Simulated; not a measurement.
**Cl2GeH6Si2: trial inputs and their diagnosis**

Aim: try 3 inputs for Cl2GeH6Si2 as typed, read how each ends, and find what has to change.

Method: the settings change from run to run; program: unnamed code, Gaussian basis.

## Step 1: The molecule

An earlier PBE0-D4 in a triple-zeta def2 set relaxation fixed the geometry.

11 atoms, charge 0, spin multiplicity 1.

Atoms are counted from 1 here; the program's logs count them from 0.

Bond lengths: Si1–Ge2 2.387 Å, Si1–H6 1.485 Å, Si1–H7 1.485 Å, Si1–H8 1.482 Å, Ge2–Si3 2.387 Å, Ge2–Cl4 2.170 Å, Ge2–Cl5 2.170 Å, Si3–H9 1.485 Å, Si3–H10 1.482 Å, Si3–H11 1.485 Å. Angles: Ge2–Si1–H6 108.7°, Ge2–Si1–H7 108.7°, Ge2–Si1–H8 107.8°, H6–Si1–H7 110.0°, H6–Si1–H8 110.8°, H7–Si1–H8 110.8°, Si1–Ge2–Si3 123.8°, Si1–Ge2–Cl4 106.4°, Si1–Ge2–Cl5 106.4°, Si3–Ge2–Cl4 106.4°, Si3–Ge2–Cl5 106.4°, Cl4–Ge2–Cl5 106.5°, Ge2–Si3–H9 108.7°, Ge2–Si3–H10 107.8°, Ge2–Si3–H11 108.7°, H9–Si3–H10 110.8°, H9–Si3–H11 110.0°, H10–Si3–H11 110.8°.

## Step 2: Attempt 1

in.yaml

```yaml
crystal:
  periodic: [false, false, false]
  atoms:
    - {symbol: Si, position_ang: [-2.102296, 0.356433, 0.189551]}
    - {symbol: Ge, position_ang: [0.157350, 0.358836, -0.579431]}
    - {symbol: Si, position_ang: [1.931962, -0.805240, 0.512820]}
    - {symbol: Cl, position_ang: [0.110657, -0.373112, -2.621787]}
    - {symbol: Cl, position_ang: [0.764563, 2.439586, -0.685588]}
    - {symbol: H, position_ang: [-2.138512, 0.928557, 1.559140]}
    - {symbol: H, position_ang: [-2.596826, -1.043366, 0.210037]}
    - {symbol: H, position_ang: [-2.901573, 1.182636, -0.746550]}
    - {symbol: H, position_ang: [2.060976, -0.284400, 1.897195]}
    - {symbol: H, position_ang: [3.175367, -0.564008, -0.257562]}
    - {symbol: H, position_ang: [1.603731, -2.252923, 0.542776]}
basis:
  gaussian: {orbitals: STO-3G}
hamiltonian: {xc: {name: B97}}
scf: {max_iter: 3}
```

Launch:

```
dft run in.yaml --threads 4 --pin off --events-out ev --progress --plain --max-ram 11315MiB
```

Output:

```text
Error: invalid value for `basis.gaussian`: such a run doesn't read scf.max_iter; remove what it names
```

Wall time 0.05 s (4 threads of Arm Neoverse V2, shared host).

Diagnosis: Refused before any calculation. The input holds a key that doesn't belong there. Fix: remove the key, or spell it as the input reference has it.

## Step 3: Attempt 2

in.yaml

```yaml
crystal:
  periodic: [false, false, false]
  atoms:
    - {symbol: Si, position_ang: [-2.102296, 0.356433, 0.189551]}
    - {symbol: Ge, position_ang: [0.157350, 0.358836, -0.579431]}
    - {symbol: Si, position_ang: [1.931962, -0.805240, 0.512820]}
    - {symbol: Cl, position_ang: [0.110657, -0.373112, -2.621787]}
    - {symbol: Cl, position_ang: [0.764563, 2.439586, -0.685588]}
    - {symbol: H, position_ang: [-2.138512, 0.928557, 1.559140]}
    - {symbol: H, position_ang: [-2.596826, -1.043366, 0.210037]}
    - {symbol: H, position_ang: [-2.901573, 1.182636, -0.746550]}
    - {symbol: H, position_ang: [2.060976, -0.284400, 1.897195]}
    - {symbol: H, position_ang: [3.175367, -0.564008, -0.257562]}
    - {symbol: H, position_ang: [1.603731, -2.252923, 0.542776]}
basis:
  gaussian: {orbitals: "6-31G*"}
magnetization: {spin_polarized: true, initial_magnetization: 2}
hamiltonian: {xc: {name: B2PLYP}}
kpoints: {mp_grid: {grid: [2, 2, 2]}}
output: {forces: true}
```

Same command.

Output:

```text
Error: invalid value for `basis.gaussian`: such a run doesn't read kpoints; remove what it names
```

It took 0.05 s on 4 threads of Arm Neoverse V2, shared host.

Diagnosis: Refused before any calculation. The input holds a key that doesn't belong there. It also asks for charge 0 and multiplicity 3, another species or state than the molecule above. 

## Step 4: Attempt 3

in.yaml

```yaml
crystal:
  periodic: [false, false, false]
  atoms:
    - {symbol: Si, position_ang: [-4.625051, 0.784153, 0.417012]}
    - {symbol: Ge, position_ang: [0.346171, 0.789438, -1.274748]}
    - {symbol: Si, position_ang: [4.250316, -1.771529, 1.128204]}
    - {symbol: Cl, position_ang: [0.243446, -0.820847, -5.767932]}
    - {symbol: Cl, position_ang: [1.682039, 5.367090, -1.508293]}
    - {symbol: H, position_ang: [-4.704725, 2.042826, 3.430108]}
    - {symbol: H, position_ang: [-5.713018, -2.295405, 0.462081]}
    - {symbol: H, position_ang: [-6.383461, 2.601799, -1.642410]}
    - {symbol: H, position_ang: [4.534148, -0.625679, 4.173829]}
    - {symbol: H, position_ang: [6.985808, -1.240818, -0.566637]}
    - {symbol: H, position_ang: [3.528208, -4.956430, 1.194107]}
basis:
  gaussian: {orbitals: def2-TZVPD, point_charges: [{charge: -1.00, position_ang: [7.376, 0.927, 0.126]}]}
hamiltonian: {xc: {name: PBEsol}}
```

Launched as before.

Output, shortened:

```text
Functional definition: PBEsol
  name "PBEsol"
  cite "Perdew et al., Phys. Rev. Lett. 100, 136406 (2008) doi:10.1103/PhysRevLett.100.136406"
  cite "Perdew, Burke & Ernzerhof, Phys. Rev. Lett. 77, 3865 (1996) doi:10.1103/PhysRevLett.77.3865"
  parent pbesol
[...]
1789 factors; their error is unknown
[...]
mean field -97253.06341678 eV, -3573.9841600726 hartree, gradient 2.6e-6 eV, S^2 0.000000; 10 other end points of the search recorded, 0 dependent functions left out
reference -97253.06354086 eV, -3573.9841646324 hartree; 50, 50 occupied and 236, 236 virtual orbitals, 1789 factors
Total energy: -97253.06354086 eV, -3573.9841646324 hartree
```

Wall time 40 s (4 threads of Arm Neoverse V2, shared host); peak memory 0.87 GiB.

Diagnosis: The run converged, but a converged run isn't a right one. The geometry is stretched to more than twice its size. The shortest distance is 3.26 Å (Si3–H10), against 1.48 Å in the relaxed molecule. Its energy is no property of the relaxed molecule. Cure: use the relaxed coordinates, and remove the point charge.

## Step 5: Summary

| attempt | level | ended | cause | time |
| --- | --- | --- | --- | --- |
| 1 | B97/STO-3G | refused | the input holds a key that doesn't belong there | 0.05 s |
| 2 | B2PLYP/6-31G* | refused | the input holds a key that doesn't belong there | 0.05 s |
| 3 | PBEsol/def2-TZVPD | converged | the geometry is stretched to more than twice its size | 40 s |

2 refused, 1 converged. A refusal costs next to no computing time. The dangerous case is the input that converges on a wrong geometry, charge, spin, basis or grid: often only a look at the input shows it.
